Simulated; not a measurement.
# As2H (doublet): correlated methods under varied settings at a displaced geometry (v2)

What do other methods and options give for As2H (doublet) at this geometry, and how long do they take?

Method: the settings change from run to run; program: unnamed code, Gaussian basis.

20 further runs of the same task are left out: 9 that didn't finish, 11 set aside as unsound or not needed. Runs told in other sessions of the task aren't counted.

### Step 1. The system

The geometry is a PBE0/def2-TZVP stationary point (not a proven minimum) with its atoms shifted at random (size 0.100 Å). No spin-orbit coupling is included. The filled d shell of As may be among the frozen orbitals whatever the setting's name suggests.

3 atoms, charge 0, spin multiplicity 2.

Atoms are counted from 1 here; the program's logs count them from 0.

Bond lengths: As1–As2 2.217 Å, As1–H3 1.514 Å. Angles: As2–As1–H3 93.9°.

### Step 2. CASSCF(5,3)/cc-pVDZ

Contents of in.yaml:

```yaml
crystal:
  periodic: [false, false, false]
  atoms:
    - {symbol: As, position_ang: [0.082476, -0.039430, 1.096735]}
    - {symbol: As, position_ang: [-0.082398, 0.019735, -1.113520]}
    - {symbol: H, position_ang: [-0.005778, 1.463981, 1.247662]}
basis:
  gaussian: {orbitals: cc-pVDZ}
magnetization: {spin_polarized: false, initial_magnetization: 1}
correlation: {active_space: {window: {electrons: 5, orbitals: 3}}}
accuracy: high
```

Started as:

```console
$ dft run in.yaml --threads 1 --pin off --events-out ev --progress --plain --max-ram 2393MiB
```

The log of the run:

```text
Functional definition: HF
  name "HF"
  cite "Fock, Z. Phys. 61, 126 (1930) doi:10.1007/BF01340294"
  parent pbe
  exchange = exact_x
  correlation = 0
1172 factors; integrals over basis functions are off by at most 4.5e-9 eV
mean field evaluation 1: about -121604.5008 eV, gradient 7.0e0 eV
mean field evaluation 2: about -121604.5117 eV, gradient 7.0e0 eV
mean field evaluation 4: about -121605.0293 eV, gradient 8.7e-1 eV
mean field evaluation 8: about -121605.0336 eV, gradient 1.5e-3 eV
mean field evaluation 16: about -121604.1149 eV, gradient 1.2e1 eV
mean field evaluation 32: about -121603.5806 eV, gradient 5.8e-1 eV
mean field -121605.03362576 eV, -4468.9025588942 hartree, gradient 3.8e-8 eV, S^2 0.750000; 6 other end points of the search recorded, 0 dependent functions left out
reference -121605.03362576 eV, -4468.9025588942 hartree; 34, 33 occupied and 25, 26 virtual orbitals, 1172 factors
state -121605.03362575 eV, -4468.9025588942 hartree
Total energy: -121605.03362575 eV, -4468.9025588942 hartree
```

It took 21 s on 1 thread of Arm Neoverse V1, shared host.

From the report: 3 determinants; active occupations 2.00, 2.00, 1.00. With so small a space the active step adds no correlation: the energy is the mean field's.

### Step 3. CASSCF(3,6)/cc-pVDZ

in.yaml: that of step 2 with these lines changed.

```diff
@@ -9,3 +9,4 @@
 magnetization: {spin_polarized: false, initial_magnetization: 1}
-correlation: {active_space: {window: {electrons: 5, orbitals: 3}}}
-accuracy: high
+correlation: {active_space: {window: {electrons: 3, orbitals: 6}}}
+scf: {lower_state_search: full}
+output: {forces: true}
```

Launched as before.

The log of the run, shortened:

```text
Functional definition: HF
  name "HF"
  cite "Fock, Z. Phys. 61, 126 (1930) doi:10.1007/BF01340294"
  parent pbe
[...]
702 factors; integrals over basis functions are off by at most 1.3e-3 eV
[...]
mean field -121605.03349435 eV, -4468.9025540653 hartree, gradient 3.5e-6 eV, S^2 0.750000; 13 other end points of the search recorded, 0 dependent functions left out
reference -121605.03349435 eV, -4468.9025540653 hartree; 34, 33 occupied and 25, 26 virtual orbitals, 702 factors
state -121605.97988880 eV, -4468.9373334196 hartree
[...]
Total energy: -121605.97988880 eV, -4468.9373334196 hartree
Atom 0 at     0.082476    -0.039430     1.096735 Å, force     0.064673    -0.062387     0.831479 eV/Å
Atom 1 at    -0.082398     0.019735    -1.113520 Å, force    -0.066583    -0.057927    -0.966764 eV/Å
Atom 2 at    -0.005778     1.463981     1.247662 Å, force     0.001910     0.120314     0.135285 eV/Å
Dipole moment:    -0.002738     0.086631     0.040934 e Å
```

Run time: 24 s. Hardware: 1 thread of Arm Neoverse V1, shared host.

From the report: 90 determinants; active occupations 1.82, 1.00, 0.18, 0.00, 0.00, 0.00.

### Step 4. CCSDT(Q) on ROHF/cc-pVDZ

in.yaml: that of step 3 with these lines changed.

```diff
@@ -9,4 +9,3 @@
 magnetization: {spin_polarized: false, initial_magnetization: 1}
-correlation: {active_space: {window: {electrons: 3, orbitals: 6}}}
-scf: {lower_state_search: full}
-output: {forces: true}
+correlation: {method: ccsdt_q, electrons: outside_noble_gas}
+accuracy: high
```

Launched as before.

The log of the run, shortened:

```text
Functional definition: HF
  name "HF"
  cite "Fock, Z. Phys. 61, 126 (1930) doi:10.1007/BF01340294"
  parent pbe
[...]
1172 factors; integrals over basis functions are off by at most 4.5e-9 eV
[...]
mean field -121605.03362576 eV, -4468.9025588942 hartree, gradient 3.8e-8 eV, S^2 0.750000; 8 other end points of the search recorded, 0 dependent functions left out
[...]
determinant -121605.03362576 eV, -4468.9025588942 hartree, with singles and doubles -121611.15431287 eV, -4469.1274899968 hartree
determinant -121603.51873704 eV, -4468.8468877606 hartree, with singles and doubles -121609.39275556 eV, -4469.0627539599 hartree
determinant -121603.21193703 eV, -4468.8356130683 hartree, with singles and doubles -121608.86013169 eV, -4469.0431803936 hartree
determinant -121602.17899527 eV, -4468.7976531588 hartree, with singles and doubles -121608.37560851 eV, -4469.0253744950 hartree
determinant -121604.99649870 eV, -4468.9011945002 hartree, with singles and doubles -121611.15140890 eV, -4469.1273832779 hartree
determinant -121604.99649870 eV, -4468.9011945002 hartree, with singles and doubles -121611.15234807 eV, -4469.1274177918 hartree
determinant -121605.03362576 eV, -4468.9025588942 hartree, with singles and doubles -121611.15538395 eV, -4469.1275293584 hartree
unrestricted determinant -121605.59656374 eV, -4468.9232464836 hartree, S^2 1.3758
28 core orbitals not correlated: weight in the atoms' cores, before any rotation towards them, 1.000 or more for the frozen orbitals, at most 0.000 for the correlated occupied ones
reference -121605.03362576 eV, -4468.9025588942 hartree; 6, 5 occupied and 25, 26 virtual orbitals, 1172 factors
second order -5.25538367 eV of doubles, -0.06533508 eV of singles
cycle   1  -5.80238528 eV  change   -4.8e-1 eV  update   9.9e-2
[...]
cycle  35  -6.43315948 eV  change  -9.7e-10 eV  update  7.7e-10
perturbative correction -0.02682499 eV, -0.0009858002 hartree
Total energy: -121611.49361022 eV, -4469.1399589446 hartree
```

Wall time 51 s (1 thread of Arm Neoverse V1, shared host); peak memory 0.4 GiB.

From the report: correlation -6.4600 eV; T1 0.029; largest double amplitude 0.22.

### Step 5. NEVPT4(SD)(5,5)/cc-pVDZ

in.yaml: that of step 4 with these lines changed.

```diff
@@ -9,3 +9,2 @@
 magnetization: {spin_polarized: false, initial_magnetization: 1}
-correlation: {method: ccsdt_q, electrons: outside_noble_gas}
-accuracy: high
+correlation: {method: fic_nevpt4_sd, electrons: outside_noble_gas, active_space: {window: {electrons: 5, orbitals: 5}, states: [{multiplicity: 2, weights: [1, 1, 1, 1]}, {multiplicity: 4, weights: [1]}]}}
```

Launched as before.

The log of the run, shortened:

```text
Functional definition: HF
  name "HF"
  cite "Fock, Z. Phys. 61, 126 (1930) doi:10.1007/BF01340294"
  parent pbe
[...]
1182 factors; integrals over basis functions are off by at most 2.0e-7 eV
[...]
mean field -121605.03362546 eV, -4468.9025588833 hartree, gradient 6.6e-6 eV, S^2 0.750000; 6 other end points of the search recorded, 0 dependent functions left out
reference -121605.03362546 eV, -4468.9025588833 hartree; 34, 33 occupied and 25, 26 virtual orbitals, 1182 factors
state -121606.23834721 eV, -4468.9468315911 hartree
state -121604.29973643 eV, -4468.8755889590 hartree
state -121603.76816379 eV, -4468.8560540248 hartree
state -121603.32458630 eV, -4468.8397528528 hartree
state -121606.23834721 eV, -4468.9468315911 hartree; corrected -121611.37573038 eV, -4469.1356269403 hartree
state -121604.29973643 eV, -4468.8755889590 hartree; corrected -121609.48188152 eV, -4469.0660292786 hartree
[...]
state -121603.35127330 eV, -4468.8407335817 hartree; corrected -121608.84629964 eV, -4469.0426720751 hartree
state -121604.57099426 eV, -4468.8855575004 hartree
state -121604.57099426 eV, -4468.8855575004 hartree; corrected -121609.66041038 eV, -4469.0725900932 hartree
state -121606.27622287 eV, -4468.9482234961 hartree; corrected -121611.42387289 eV, -4469.1373961449 hartree
state -121604.22608066 eV, -4468.8728821594 hartree; corrected -121609.53886335 eV, -4469.0681233219 hartree
state -121603.57268683 eV, -4468.8488703791 hartree; corrected -121608.79044641 eV, -4469.0406195067 hartree
state -121603.35127330 eV, -4468.8407335817 hartree; corrected -121608.84629964 eV, -4469.0426720751 hartree
state -121604.57099426 eV, -4468.8855575004 hartree; corrected -121609.66041038 eV, -4469.0725900932 hartree
WARN: the results are in doubt because another end's mean lies 0.076 eV lower, and its corrected mean 0.048 eV higher
Total energy: -121609.65197853 eV, -4469.0722802284 hartree
In doubt: another end's mean lies 0.076 eV lower, and its corrected mean 0.048 eV higher
```

It took 25 s on 1 thread of Arm Neoverse V1, shared host.

From the report: 52 determinants; active occupations (of the averaged states) 1.97, 1.34, 1.00, 0.66, 0.03. The program marks this result as in doubt; its last lines say why.

### Step 6. The runs in one table

Where basis and cores are those of an earlier RCCSDT(Q)/cc-pVDZ run (-121611.4936 eV), and the records show the same count of frozen orbitals and kind of state, the miss against it is given; a blank cell means that this couldn't be shown. † marks a result that the program doubts.

| level | correlated | functions | energy (eV) | from RCCSDT(Q) (meV) | time |
| --- | --- | --- | --- | --- | --- |
| CASSCF(5,3)/cc-pVDZ |  | 59 | -121605.0336 | 6460.0 | 21 s |
| CASSCF(3,6)/cc-pVDZ |  | 59 | -121605.9799 | 5513.7 | 24 s |
| CCSDT(Q) on ROHF/cc-pVDZ | outside noble gas | 59 | -121611.4936 | 0.0 | 51 s |
| NEVPT4(SD)(5,5)/cc-pVDZ (mean of several states) † | outside noble gas | 59 | -121609.6520 |  | 25 s |

### Step 7. Outcome

| quantity | value |
| --- | --- |
| runs | 4 |
| quickest | CASSCF(5,3)/cc-pVDZ, 21 s |
| slowest | CCSDT(Q) on ROHF/cc-pVDZ, 51 s |

What this shows: Total energies in different bases, with other cores or another treatment of relativity can't be set against each other. «valence» and «outside noble gas» are the program's key words; the logs give how many orbitals each freezes, and for Ga to Kr the 3d shell needn't follow the word's plain sense. CCSDT(Q) on ROHF/cc-pVDZ took 2 times as long as CASSCF(5,3)/cc-pVDZ; the jobs differ in more than the method. Hartree-Fock, CASSCF and CASCI lack dynamic correlation by design.
